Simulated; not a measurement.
# GeH₁₀OSi₃: single points with varied inputs, part 2 of 2

Gaussian basis; the settings change from run to run. The steps go on from the part before.

## 6. SVWN5/ANO-RCC-VTZP

in.yaml

```yaml
crystal:
  periodic: [false, false, false]
  atoms:
    - {symbol: O, position_ang: [0.518953, 1.975845, 0.830376]}
    - {symbol: Ge, position_ang: [0.120122, 0.357498, 0.133540]}
    - {symbol: Si, position_ang: [0.078859, -1.263536, 1.894909]}
    - {symbol: Si, position_ang: [1.884255, -0.052433, -1.414996]}
    - {symbol: Si, position_ang: [-2.011948, 0.476412, -0.949028]}
    - {symbol: H, position_ang: [-0.129345, 2.257118, 1.480331]}
    - {symbol: H, position_ang: [1.418565, -1.391657, 2.526639]}
    - {symbol: H, position_ang: [-0.330258, -2.585174, 1.347357]}
    - {symbol: H, position_ang: [-0.904254, -0.852524, 2.934648]}
    - {symbol: H, position_ang: [1.903205, 0.993914, -2.469759]}
    - {symbol: H, position_ang: [1.645067, -1.377172, -2.049052]}
    - {symbol: H, position_ang: [3.194631, -0.079106, -0.715037]}
    - {symbol: H, position_ang: [-1.972863, 1.429003, -2.089788]}
    - {symbol: H, position_ang: [-2.391940, -0.871307, -1.452200]}
    - {symbol: H, position_ang: [-3.044847, 0.932419, 0.021360]}
basis:
  gaussian: {orbitals: ANO-RCC-VTZP}
hamiltonian: {xc: {name: SVWN5}}
output: {forces: true}
```

Started as:

```sh
$ dft run in.yaml --threads 4 --pin off --events-out ev --progress --plain --max-ram 11315MiB
```

What it wrote, shortened:

```text
Functional definition: SVWN5
  name "SVWN5"
  cite "Dirac, Proc. Camb. Phil. Soc. 26, 376 (1930) doi:10.1017/S0305004100016108"
  cite "Slater, Phys. Rev. 81, 385 (1951) doi:10.1103/PhysRev.81.385"
  cite "Vosko, Wilk & Nusair, Can. J. Phys. 58, 1200 (1980) doi:10.1139/p80-159"
[...]
2280 factors; their error is unknown
[...]
mean field -82807.43679839 eV, -3043.1171734443 hartree, gradient 1.9e-5 eV, S^2 0.000000; 0 other end points of the search recorded, 0 dependent functions left out
[...]
reference -82807.43686776 eV, -3043.1171759935 hartree; 46, 46 occupied and 269, 269 virtual orbitals, 2280 factors
Total energy: -82807.43686776 eV, -3043.1171759935 hartree
Relativity: scalar
Atom 0 at     0.518953     1.975845     0.830376 Å, force     0.426239    -0.268273    -0.478188 eV/Å
Atom 1 at     0.120122     0.357498     0.133540 Å, force    -0.047348    -0.177109    -0.073371 eV/Å
[...]
Atom 5 at    -0.129345     2.257118     1.480331 Å, force    -0.423842     0.161293     0.410884 eV/Å
Atom 6 at     1.418565    -1.391657     2.526639 Å, force     0.139136    -0.005610     0.055499 eV/Å
Atom 7 at    -0.330258    -2.585174     1.347357 Å, force    -0.045917    -0.125864    -0.069932 eV/Å
Atom 8 at    -0.904254    -0.852524     2.934648 Å, force    -0.100549     0.049361     0.092395 eV/Å
Atom 9 at     1.903205     0.993914    -2.469759 Å, force    -0.010548     0.110913    -0.102361 eV/Å
Atom 10 at     1.645067    -1.377172    -2.049052 Å, force    -0.048585    -0.128463    -0.042872 eV/Å
Atom 11 at     3.194631    -0.079106    -0.715037 Å, force     0.126023    -0.002694     0.083478 eV/Å
Atom 12 at    -1.972863     1.429003    -2.089788 Å, force     0.015294     0.097234    -0.113226 eV/Å
Atom 13 at    -2.391940    -0.871307    -1.452200 Å, force    -0.025687    -0.142934    -0.041953 eV/Å
Atom 14 at    -3.044847     0.932419     0.021360 Å, force    -0.091476     0.042133     0.104684 eV/Å
Dipole moment:    -0.192199    -0.150882     0.049401 e Å
```

It took 11 s on 4 threads of Arm Neoverse V1, shared host; peak memory 0.93 GiB.

Largest force 0.694 eV/Å, dipole 1.20 D.

## 7. B2PLYP/ANO-RCC-VTZP

Changes to in.yaml since step 6:

```diff
@@ -20,3 +20,3 @@
   gaussian: {orbitals: ANO-RCC-VTZP}
-hamiltonian: {xc: {name: SVWN5}}
+hamiltonian: {xc: {name: B2PLYP}}
 output: {forces: true}
```

Launched as before.

What it wrote, shortened:

```text
Functional definition: B2PLYP
  name "B2PLYP"
  cite "Grimme, J. Chem. Phys. 124, 034108 (2006) doi:10.1063/1.2148954"
  cite "Becke, Phys. Rev. A 38, 3098 (1988) doi:10.1103/PhysRevA.38.3098"
  cite "Lee, Yang & Parr, Phys. Rev. B 37, 785 (1988) doi:10.1103/PhysRevB.37.785"
[...]
1850 factors; integrals over basis functions are off by at most 7.2e-4 eV
[...]
mean field -82978.50453511 eV, -3049.4037968149 hartree, gradient 4.0e-6 eV, S^2 0.000000; 0 other end points of the search recorded, 0 dependent functions left out
25 core orbitals not correlated: weight in the atoms' cores, before any rotation towards them, 1.000 or more for the frozen orbitals, at most 0.000 for the correlated occupied ones
reference -82978.50477880 eV, -3049.4038057704 hartree; 21, 21 occupied and 269, 269 virtual orbitals, 1850 factors
second order -37.27644482 eV of doubles, -0.00000000 eV of singles
[...]
Atom 5 at    -0.129345     2.257118     1.480331 Å, force    -0.023778     0.052709     0.049549 eV/Å
Atom 6 at     1.418565    -1.391657     2.526639 Å, force    -0.127514     0.009922    -0.060614 eV/Å
Atom 7 at    -0.330258    -2.585174     1.347357 Å, force     0.037380     0.121377     0.043876 eV/Å
Atom 8 at    -0.904254    -0.852524     2.934648 Å, force     0.092361    -0.038103    -0.098267 eV/Å
Atom 9 at     1.903205     0.993914    -2.469759 Å, force    -0.000314    -0.102011     0.100570 eV/Å
Atom 10 at     1.645067    -1.377172    -2.049052 Å, force     0.016111     0.120828     0.061962 eV/Å
Atom 11 at     3.194631    -0.079106    -0.715037 Å, force    -0.125541     0.001860    -0.069223 eV/Å
Atom 12 at    -1.972863     1.429003    -2.089788 Å, force    -0.004587    -0.092294     0.107028 eV/Å
Atom 13 at    -2.391940    -0.871307    -1.452200 Å, force     0.039599     0.119615     0.046423 eV/Å
Atom 14 at    -3.044847     0.932419     0.021360 Å, force     0.097751    -0.042978    -0.090700 eV/Å
Dipole moment:    -0.196879    -0.160158     0.047182 e Å
```

It took 74 s on 4 threads of Arm Neoverse V1, shared host; peak memory 1.9 GiB.

Largest force 0.333 eV/Å, dipole 1.24 D.

## 8. BLYP/6-31G

This run has charge -1, multiplicity 2, finite nuclei, the search for lower states set to off.

Changes to in.yaml since step 7:

```diff
@@ -19,4 +19,6 @@
 basis:
-  gaussian: {orbitals: ANO-RCC-VTZP}
-hamiltonian: {xc: {name: B2PLYP}}
-output: {forces: true}
+  gaussian: {orbitals: 6-31G, nuclear_model: gaussian}
+total_charge: -1
+magnetization: {spin_polarized: true, initial_magnetization: 1}
+hamiltonian: {xc: {name: BLYP}}
+scf: {lower_state_search: off}
```

The command is unchanged.

What it wrote, shortened:

```text
Functional definition: BLYP
  name "BLYP"
  cite "Becke, Phys. Rev. A 38, 3098 (1988) doi:10.1103/PhysRevA.38.3098"
  cite "Lee, Yang & Parr, Phys. Rev. B 37, 785 (1988) doi:10.1103/PhysRevB.37.785"
[...]
1428 factors; their error is unknown
[...]
mean field -82346.36573018 eV, -3026.1731242125 hartree, gradient 4.2e-6 eV, S^2 0.750714; 0 other end points of the search recorded, 0 dependent functions left out
reference -82346.36621037 eV, -3026.1731418594 hartree; 47, 46 occupied and 50, 51 virtual orbitals, 1428 factors
Total energy: -82346.36621037 eV, -3026.1731418594 hartree
Checks for a lower state left out: stability, starts, cluster_reference, orbital_swaps, neighbouring_geometries, increment
```

Wall time 1.6 s (4 threads of Arm Neoverse V1, shared host).

⟨S²⟩ 0.751.

## 9. rPW86-PBE/x2c-TZVPPall

Changes to in.yaml since step 8:

```diff
@@ -19,6 +19,3 @@
 basis:
-  gaussian: {orbitals: 6-31G, nuclear_model: gaussian}
-total_charge: -1
-magnetization: {spin_polarized: true, initial_magnetization: 1}
-hamiltonian: {xc: {name: BLYP}}
-scf: {lower_state_search: off}
+  gaussian: {orbitals: x2c-TZVPPall}
+hamiltonian: {xc: {name: rPW86-PBE}}
```

Same command.

What it wrote:

```text
Functional definition: rPW86-PBE
  name "rPW86-PBE"
  cite "Murray, Lee & Langreth, J. Chem. Theory Comput. 5, 2754 (2009) doi:10.1021/ct900365q"
  cite "Perdew, Burke & Ernzerhof, Phys. Rev. Lett. 77, 3865 (1996) doi:10.1103/PhysRevLett.77.3865"
  parent pbe
  exchange = rpw86_x
  correlation = pbe_c
2027 factors; their error is unknown
mean field evaluation 1: about -83052.5910 eV, gradient 7.5e1 eV
mean field evaluation 2: about -82942.7754 eV, gradient 1.9e2 eV
mean field evaluation 4: about -83061.3981 eV, gradient 1.9e1 eV
mean field evaluation 8: about -83061.9529 eV, gradient 3.4e-1 eV
mean field evaluation 16: about -83061.9153 eV, gradient 4.8e-4 eV
mean field -83061.91526117 eV, -3052.4690844596 hartree, gradient 4.3e-5 eV, S^2 0.000000; 0 other end points of the search recorded, 0 dependent functions left out
reference -83061.91542597 eV, -3052.4690905158 hartree; 46, 46 occupied and 299, 299 virtual orbitals, 2027 factors
Total energy: -83061.91542597 eV, -3052.4690905158 hartree
Relativity: scalar
```

Wall time 10 s (4 threads of Arm Neoverse V1, shared host); peak memory 0.75 GiB.

## 10. B2GP-PLYP/def2-TZVP

Changes to in.yaml since step 9:

```diff
@@ -19,3 +19,4 @@
 basis:
-  gaussian: {orbitals: x2c-TZVPPall}
-hamiltonian: {xc: {name: rPW86-PBE}}
+  gaussian: {orbitals: def2-TZVP}
+hamiltonian: {xc: {name: B2GP-PLYP}}
+output: {forces: true}
```

The command is unchanged.

What it wrote, shortened:

```text
Functional definition: B2GP-PLYP
  name "B2GP-PLYP"
  cite "Karton, Tarnopolsky, Lamère, Schatz & Martin, J. Phys. Chem. A 112, 12868 (2008) doi:10.1021/jp801805p"
  cite "Becke, Phys. Rev. A 38, 3098 (1988) doi:10.1103/PhysRevA.38.3098"
  cite "Lee, Yang & Parr, Phys. Rev. B 37, 785 (1988) doi:10.1103/PhysRevB.37.785"
[...]
1679 factors; integrals over basis functions are off by at most 1.2e-3 eV
[...]
mean field -82324.44456656 eV, -3025.3675363083 hartree, gradient 5.7e-6 eV, S^2 0.000000; 0 other end points of the search recorded, 0 dependent functions left out
25 core orbitals not correlated: weight in the atoms' cores, before any rotation towards them, 1.000 or more for the frozen orbitals, at most 0.000 for the correlated occupied ones
reference -82324.44474539 eV, -3025.3675428804 hartree; 21, 21 occupied and 204, 204 virtual orbitals, 1679 factors
[...]
Atom 5 at    -0.129345     2.257118     1.480331 Å, force    -0.021131     0.040491     0.040094 eV/Å
Atom 6 at     1.418565    -1.391657     2.526639 Å, force    -0.151751     0.010467    -0.066975 eV/Å
Atom 7 at    -0.330258    -2.585174     1.347357 Å, force     0.045447     0.140659     0.063545 eV/Å
Atom 8 at    -0.904254    -0.852524     2.934648 Å, force     0.109803    -0.047659    -0.110804 eV/Å
Atom 9 at     1.903205     0.993914    -2.469759 Å, force     0.003821    -0.120713     0.116060 eV/Å
Atom 10 at     1.645067    -1.377172    -2.049052 Å, force     0.031378     0.143027     0.064302 eV/Å
Atom 11 at     3.194631    -0.079106    -0.715037 Å, force    -0.144445     0.002293    -0.085017 eV/Å
Atom 12 at    -1.972863     1.429003    -2.089788 Å, force    -0.010024    -0.107366     0.126308 eV/Å
Atom 13 at    -2.391940    -0.871307    -1.452200 Å, force     0.037090     0.147731     0.051604 eV/Å
Atom 14 at    -3.044847     0.932419     0.021360 Å, force     0.110483    -0.048678    -0.109616 eV/Å
Dipole moment:    -0.196854    -0.128380     0.066629 e Å
```

It took 23 s on 4 threads of Arm Neoverse V1, shared host; peak memory 0.88 GiB.

Largest force 0.195 eV/Å, dipole 1.17 D.

## 11. All runs side by side

```csv
level,charge,multiplicity,geometry,functions,energy (eV),time
B3LYP/aug-cc-pVTZ,0,1,relaxed,485,-82368.611,20 s
HSE06/6-31G,0,3,scaled,97,-82315.845,11 s
SPW92/cc-pVTZ,0,1,relaxed,315,-82166.890,2.8 s
r2SCAN/def2-SVPD,1,2,shaken,213,-82333.051,61 s
SVWN5/ANO-RCC-VTZP,0,1,relaxed,315,-82807.437,11 s
B2PLYP/ANO-RCC-VTZP,0,1,relaxed,315,-82988.569,74 s
BLYP/6-31G,-1,2,relaxed,97,-82346.366,1.6 s
rPW86-PBE/x2c-TZVPPall,0,1,relaxed,345,-83061.915,10 s
B2GP-PLYP/def2-TZVP,0,1,relaxed,250,-82334.146,23 s
```

## 12. Outcome

The summary covers parts 1 to 2.

```
                                         quantity                      value
                                             runs                          9
                                         quickest          BLYP/6-31G, 1.6 s
                                          slowest  B2PLYP/ANO-RCC-VTZP, 74 s
spread of total energies, same state and geometry                   895.0 eV
                  dipole, same state and geometry             1.03 to 1.24 D
```

In words: B2PLYP/ANO-RCC-VTZP took 47 times as long as BLYP/6-31G. The jobs differ in tasks and options as well as level. Total energies at one charge and spin differ by 895 eV between levels, so only differences within one level mean anything. Some of these runs are scalar-relativistic and others not, which shifts the totals of all-electron atoms past neon by several eV an atom and more; core potentials, where a basis has them, take the core out of the total altogether. At the PBE0-D4/def2-TZVP geometry and in the same state, the sound runs without point charges leave forces up to 0.77 eV/Å (SPW92/cc-pVTZ). At that geometry and state the dipole changes by 21 % between the lowest and highest value.
